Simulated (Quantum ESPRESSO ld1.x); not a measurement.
**Bi⁺ in [Hg] 6p2: an all-electron calculation**

Aim: the levels, the sizes of the orbitals and the parts of the energy of the bismuth ion Bi+.

The numbers are computed with Quantum ESPRESSO ld1.x 7.5 (scalar-relativistic Kohn-Sham, LDA (Slater exchange, Perdew-Zunger correlation), spin-polarised, spherical densities, point nucleus; open shells are filled with parallel spins first), except any that are marked as measured or tabulated.

## 1. What is computed

* element: bismuth (Z = 83)
* charge: +1
* electrons: 82
* configuration: [Hg] 6p2

Outer shells as boxes (Hund's rule):

Bi⁺
```
[Hg] core
6p [↑ ][↑ ][  ]
```

## 2. The run

Input file ld1.in:

```fortran
 &input
    zed=83.0,
    iswitch=1,
    rel=1,
    lsd=1,
    dft='PZ',
    config='[Hg] 6p2',
    verbosity='high',
    prefix='ld1',
    max_out_wfc=37,
    file_charge='ld1.rho',
 /
```

Q: Predict the outcome of this run.

The runs gave:

```
                        quantity                   value
                    total energy      -21519.041 hartree
exchange-correlation share of it                  1.78 %
                            −T/E                  1.1344
          highest occupied level       6p up, -12.166 eV
    most extended occupied level  6p up, <r> = 2.77 bohr
 radius at density 0.001 e/bohr³               4.32 bohr
    maxima of the radial density                       4
         ionisation energy, NIST        16.703 (exp.) eV
```

The radial density shows 4 maxima for 6 occupied principal shells; where shells overlap, one shows as a shoulder or not at all. Relativity lifts −T/E to 1.134. Minus the highest eigenvalue, 12.166 eV, is 73 % of the tabulated ionisation energy (16.703 eV); the potential of a semilocal functional falls off too fast, so its top eigenvalue is too shallow. Open shells are spherical and high-spin; term and fine-structure splittings are not resolved. Spin-orbit splitting is averaged out at the scalar-relativistic level.

**Sources of the measured values.**

NIST reports: ionisation energy of Bi⁺ 16.703 ± 0.004 eV.

Time and hardware: the calculation behind this needed 0.79 s on one thread (processor not recorded).
